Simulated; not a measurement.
# LiV2O5: properties of a relaxed candidate

This session takes a relaxed cell of LiV2O5 and sets out to see whether it has a gap, which orbitals make up the states near it and how charge is shared, tighten the relaxation and test it by its phonons.

Program: an electronic-structure code. Level of theory: DFT PBE, scalar-relativistic, plane waves, PAW. These are calculated values, not measurements.

3 further runs of the same task are left out: 2 that didn't finish, 1 set aside as unsound or not needed.

## Step 1: Starting point

Symmetry: P6/mmm, No. 191, hexagonal system. The conventional cell has a = 6.183 Å, b = 6.183 Å, c = 3.718 Å, α = 90.00°, β = 90.00°, γ = 120.00°. Around Li (site symmetry 6/mmm) lie 18 O at 3.57 to 3.61 Å and 2 Li at 3.72 Å and 12 V at 4.02 Å. Around V (site symmetry -6m2) lie 5 O at 1.78 to 1.86 Å. Around O (site symmetry -6m2) lie 2 V at 1.86 Å. Around O (site symmetry mmm) lie 2 V at 1.78 Å.

Coordinates:

```
Li V O
1.0
     6.18326    0.00000    0.00000
    -3.09163    5.35486    0.00000
     0.00000    0.00000    3.71793
Li V O
1 2 5
Direct
  0.00000 0.00000 0.00000
  0.33333 0.66667 0.50000
  0.66667 0.33333 0.50000
  0.33333 0.66667 0.00000
  0.00000 0.50000 0.50000
  0.50000 0.50000 0.50000
  0.50000 0.00000 0.50000
  0.66667 0.33333 0.00000
```

It is the end of an earlier relaxation with the same method, from a generated guess; it is a trial structure. At a tolerance of 0.05 Å it has space group P6/mmm (No. 191); it has 15.39 Å³/atom, an uncorrected energy of -1.94 eV/atom over the elements.

## Step 2: Bands, states and charges

File input.yaml:

```yaml
crystal:
  lattice:
    - [6.1832573757, 0.0, 0.0]
    - [-3.0916286879, 5.3548579655, 0.0]
    - [0.0, 0.0, 3.7179324527]
  atoms:
    - { symbol: Li, position: [0.0, 0.0, 0.0] }
    - { symbol: V, position: [0.3333333333, 0.6666666667, 0.5] }
    - { symbol: V, position: [0.6666666667, 0.3333333333, 0.5] }
    - { symbol: O, position: [0.3333333333, 0.6666666667, 0.0] }
    - { symbol: O, position: [0.0, 0.5, 0.5] }
    - { symbol: O, position: [0.5, 0.5, 0.5] }
    - { symbol: O, position: [0.5, 0.0, 0.5] }
    - { symbol: O, position: [0.6666666667, 0.3333333333, 0.0] }
basis:
  ecutwfc: 420
kpoints:
  mp_grid: { grid: [6, 6, 10] }
  band_path:
    path:
      - [[0.0, 0.0, 0.0], [0.5, 0.0, 0.0], [0.33333333, 0.33333333, 0.0], [0.0, 0.0, 0.0], [0.0, 0.0, 0.5], [0.5, 0.0, 0.5], [0.33333333, 0.33333333, 0.5], [0.0, 0.0, 0.5]]
      - [[0.5, 0.0, 0.5], [0.5, 0.0, 0.0]]
      - [[0.33333333, 0.33333333, 0.5], [0.33333333, 0.33333333, 0.0]]
    npoints: 14
hamiltonian:
  xc: pbe
scf:
  occupations: { method: gaussian, width: 0.1 }
  n_extra_bands: 20
output:
  forces: true
  stress: true
  eigenvalues: true
  populations: true
  dos: { projected: true, de: 0.02, nscf_kmesh: { grid: [8, 8, 12] } }
  bader: true
```

Command:

```console
dft run input.yaml --threads 1 --pin off --max-ram 2560MiB --backend cpu --events-out ev --progress --plain --runs-dir out
```

Log (excerpt; [...] marks lines left out):

```text
Warning: RAYON_NUM_THREADS=1 ignored (pool sized by the plan → 1); use --threads N
scf.n_extra_bands = 20 over 30 filled bands (N_el = 59.0): the run solves 50 bands
[...]
Pseudopotentials: kind: paw
Pseudopotential: Li, paw, valence charge 3, recommended cutoff 420 eV (normal), Li.paw
Pseudopotential: V, paw, valence charge 13, recommended cutoff 420 eV (normal), V.paw
Pseudopotential: O, paw, valence charge 6, recommended cutoff 420 eV (normal), O.paw
Functional definition: PBE
[...]
Crystal: 8 atoms, lattice volume = 123.102 Å³
Basis set: ecut = 420 eV, 2395 PW (Γ), exchange–correlation on 90×90×50 points (8 copies of the dense FFT grid, shifted against one another)
Bands: 50, of which v1, the nominal top of the filled ones, is band 30 counted from 1 (29 counted from 0)
Symmetry: 24 space group operations
Space group: P6/mmm (ITA 191), of the structure as read, at distance tolerance 5.0e-5 Å
k-points: 42 of 360
[...]
SCF iter   1: F=—  HF=-8869.927401 eV  |F-HF|=—  |Δ(HF+E_count)|=         —  Δρ=1.34e-2  dr2=2.11e-1  ethr=1.77e-3  ⟨swp⟩=5.7  Hψ=8430  notcnv=0  defer=138
[...]
SCF iter   9: F=-8869.892346 eV  HF=-8869.892346 eV  |F-HF|=5.62e-9  |Δ(HF+E_count)|=   4.94e-7  Δρ=5.45e-6  dr2=5.13e-8  ethr=1.69e-10  ⟨swp⟩=9.7  Hψ=10431  notcnv=0
[...]
NSCF: frozen V_eff on 129 k-points
NSCF: frozen V_eff on 70 k-points
SCF converged after 9 iterations
Free energy (F): -8869.892346 eV
[...]
E sigma→0 (E₀):  -8869.886227 eV
Entropy (-TS):   -0.012239 eV (-1.530 meV/atom)
Fermi energy:    5.548427 eV
[...]
--- Forces (eV/Å), atoms counted from 1 ---
  atom   1  Li     0.00000000     0.00000000     0.00000000
  atom   2  V      0.00000000    -0.00000000     0.00000000
  atom   3  V     -0.00000000     0.00000000     0.00000000
  atom   4  O      0.00000000    -0.00000000     0.00000000
  atom   5  O      0.00000000    -0.00000000     0.00000000
  atom   6  O      0.00000000    -0.00000000     0.00000000
  atom   7  O     -0.00000000     0.00000000     0.00000000
  atom   8  O     -0.00000000     0.00000000     0.00000000
[...]
--- Stress (GPa, compression-positive) ---
       -0.015152       0.000000       0.000000
        0.000000      -0.015152       0.000000
        0.000000       0.000000      -0.005843
  P = ⅓ Tr σ = -0.0120 GPa (-0.120 kbar)
--- Band table (eV; the first three rows and the last of 42) ---
[...]
--- Löwdin populations: 8 sites ---
  site symbol       q [e]
     0     Li      2.1777
     1      V     11.7069
     2      V     11.7069
     3      O      6.6618
     4      O      6.6179
     5      O      6.6179
     6      O      6.6179
     7      O      6.6618
  spilling = 0.003920 (of n_electrons = 59.000000)
--- Bader charges: 8 sites ---
  site symbol  charge [e]  shift [e]
     0     Li      0.9606     0.0000
     1      V      2.1491     0.0077
     2      V      2.1491     0.0077
     3      O     -1.0313     0.0021
     4      O     -1.0654     0.0037
     5      O     -1.0654     0.0037
     6      O     -1.0654     0.0037
     7      O     -1.0313     0.0021
  estimated error of the sums over rays = 7.0e-4 e
```

It took 1.8 min on 1 thread of Arm Neoverse V2, shared host; peak memory 0.66 GiB.

Site by site:

```tsv
atom	Löwdin electrons	Bader charge (e)	Bader volume (Å³)
Li1	2.18	+0.96	7.3
V2	11.71	+2.15	7.8
V3	11.71	+2.15	7.8
O4	6.66	-1.03	18.0
O5	6.62	-1.07	19.5
O6	6.62	-1.07	19.5
O7	6.62	-1.07	19.5
O8	6.66	-1.03	18.0
```

The Löwdin counts miss 0.23 of the 59 electrons, which the atomic orbitals do not span, so they are no charges.

From bands.tsv, the levels nearest the Fermi level at the path's corners, in eV from the Fermi level:

| point | band 27 | band 28 | band 29 | band 30 | band 31 | band 32 | band 33 | band 34 |
| --- | --- | --- | --- | --- | --- | --- | --- | --- |
| Γ | -2.09 | -2.09 | -1.77 | -0.66 | -0.66 | -0.17 | -0.03 | -0.03 |
| M | -2.57 | -2.47 | -2.25 | -0.62 | 0.26 | 0.82 | 0.88 | 0.89 |
| K | -2.56 | -2.51 | -2.51 | -0.61 | 0.56 | 0.56 | 1.02 | 1.34 |
| Γ | -2.09 | -2.09 | -1.77 | -0.66 | -0.66 | -0.17 | -0.03 | -0.03 |
| A | -3.48 | -1.32 | -1.32 | -0.16 | -0.16 | 1.16 | 1.60 | 1.60 |
| L | -2.37 | -1.83 | -1.38 | 0.94 | 1.36 | 1.61 | 1.66 | 1.77 |
| H | -2.06 | -2.06 | -1.42 | 1.62 | 1.67 | 1.67 | 1.71 | 1.71 |
| A | -3.48 | -1.32 | -1.32 | -0.16 | -0.16 | 1.16 | 1.60 | 1.60 |
| L | -2.37 | -1.83 | -1.38 | 0.94 | 1.36 | 1.61 | 1.66 | 1.77 |
| M | -2.57 | -2.47 | -2.25 | -0.62 | 0.26 | 0.82 | 0.88 | 0.89 |
| H | -2.06 | -2.06 | -1.42 | 1.62 | 1.67 | 1.67 | 1.71 | 1.71 |
| K | -2.56 | -2.51 | -2.51 | -0.61 | 0.56 | 0.56 | 1.02 | 1.34 |

Counts of states by energy window (eV from the Fermi level), total and by projection:

| from | to | total | V 3d | O 2p |
| --- | --- | --- | --- | --- |
| -6 | -5 | 5.78 | 1.13 | 4.43 |
| -5 | -4 | 5.81 | 0.85 | 4.80 |
| -4 | -3 | 3.33 | 0.58 | 2.68 |
| -3 | -2 | 4.86 | 0.34 | 4.43 |
| -2 | -1 | 2.21 | 0.03 | 2.15 |
| -1 | 0 | 0.97 | 0.84 | 0.09 |
| 0 | 1 | 5.13 | 3.24 | 0.78 |
| 1 | 2 | 8.00 | 4.81 | 1.90 |
| 2 | 3 | 3.21 | 1.93 | 0.87 |
| 3 | 4 | 4.78 | 1.52 | 0.80 |
| 4 | 5 | 3.74 | 0.73 | 0.41 |
| 5 | 6 | 1.51 | 0.60 | 0.39 |

A further 36 or so states lie below the table's range.

## Step 3: Relaxing to 0.001 eV/Å, on the response runs' mesh and smearing

File input.yaml:

```yaml
crystal:
  lattice:
    - [6.1832573757, 0.0, 0.0]
    - [-3.0916286879, 5.3548579655, 0.0]
    - [0.0, 0.0, 3.7179324527]
  atoms:
    - { symbol: Li, position: [0.0, 0.0, 0.0] }
    - { symbol: V, position: [0.3333333333, 0.6666666667, 0.5] }
    - { symbol: V, position: [0.6666666667, 0.3333333333, 0.5] }
    - { symbol: O, position: [0.3333333333, 0.6666666667, 0.0] }
    - { symbol: O, position: [0.0, 0.5, 0.5] }
    - { symbol: O, position: [0.5, 0.5, 0.5] }
    - { symbol: O, position: [0.5, 0.0, 0.5] }
    - { symbol: O, position: [0.6666666667, 0.3333333333, 0.0] }
basis:
  ecutwfc: 420
kpoints:
  mp_grid: { grid: [6, 6, 10] }
hamiltonian:
  xc: pbe
scf:
  occupations: { method: fermi_dirac, width: 0.15 }
output:
  forces: true
  stress: true
  eigenvalues: true
relax:
  adjacent_minimum: "off"
  f_tol: 0.001
  max_steps: 60
  cell: { stress_tol: 0.01 }
```

Command:

```console
dft run input.yaml --threads 1 --pin off --max-ram 2560MiB --backend cpu --events-out ev --progress --plain --runs-dir out
```

Log (excerpt; [...] marks lines left out):

```text
Warning: RAYON_NUM_THREADS=1 ignored (pool sized by the plan → 1); use --threads N
band count auto-derived: 39 (N_el = 59.0; filled up to band 30; 38 by the electrons, moments and atoms)
[...]
[... 5 set-up lines as earlier in the session ...]
[...]
Crystal: 8 atoms, lattice volume = 123.102 Å³
Basis set: ecut = 420 eV, 2395 PW (Γ), exchange–correlation on 90×90×50 points (8 copies of the dense FFT grid, shifted against one another)
Bands: 39, of which v1, the nominal top of the filled ones, is band 30 counted from 1 (29 counted from 0)
[... 1 set-up line as earlier in the session ...]
[...]
  P = ⅓ Tr σ = 0.0039 GPa (0.039 kbar)
--- Band table (eV; the first three rows and the last of 42) ---
[...]
--- Relaxed structure (3 steps of the walk, 3 accepted, 1 SCFs on fresh bases) ---
  F+E_penalty+E_count = -8869.97726588 eV   max|allowed force component| = 1.858e-17 eV/Å   (the final SCF, on the basis selected at the relaxed cell)
  cell:  # Å, volume = 123.2321 Å³
    - [6.186605070609352, 2.8882939674813386e-11, 0.0]
    - [-3.09330253532969, 5.3577571543148785, 0.0]
    - [0.0, 0.0, 3.7178201439970238]
  atoms:
    - { symbol: Li, position: [1.938234458823684e-36, 1.3112615935132977e-36, 0.0] }
    - { symbol: V, position: [0.33333333333333326, 0.6666666666666667, 0.5] }
    - { symbol: V, position: [0.6666666666666667, 0.3333333333333333, 0.5] }
    - { symbol: O, position: [0.33333333333333326, 0.6666666666666667, 0.0] }
    - { symbol: O, position: [0.0, 0.5, 0.5] }
    - { symbol: O, position: [0.5, 0.5000000000000001, 0.5] }
    - { symbol: O, position: [0.5, 4.0389678347315804e-28, 0.5] }
    - { symbol: O, position: [0.6666666666666667, 0.3333333333333333, 0.0] }
```

Wall time 50 s (1 thread of Arm Neoverse V2, shared host); peak memory 0.47 GiB.

Relaxation path:

| step | energy from step 1 (eV/cell) | largest force component (eV/Å) | pressure (GPa) | volume (Å³) |
| --- | --- | --- | --- | --- |
| 1 | 0.0000 | 0.0000 | 0.13 | 123.10 |
| 2 | 0.0002 | 0.0000 | 0.05 | 123.18 |
| 3 | 0.0003 | 0.0000 | 0.00 | 123.23 |
| 4 | -0.0001 | 0.0000 | 0.00 | 123.23 |

Step 1 is the start. Step 4 repeats the geometry before it on a plane-wave basis chosen anew for that cell, so its energy need not be comparable with the rows above.

|  | before | after | change |
| --- | --- | --- | --- |
| a (Å) | 6.183 | 6.187 | +0.1 % |
| b (Å) | 6.183 | 6.187 | +0.1 % |
| c (Å) | 3.718 | 3.718 | 0.0 % |
| volume (Å³/atom) | 15.39 | 15.40 | +0.1 % |
| shortest distance (Å) | 1.785 | 1.786 | +0.1 % |
| space group (0.01 Å) | P6/mmm | P6/mmm | same |

The run keeps the 24 symmetry operations of the start, so it could not have lowered the symmetry.

(Continued in part 2 of 2.)
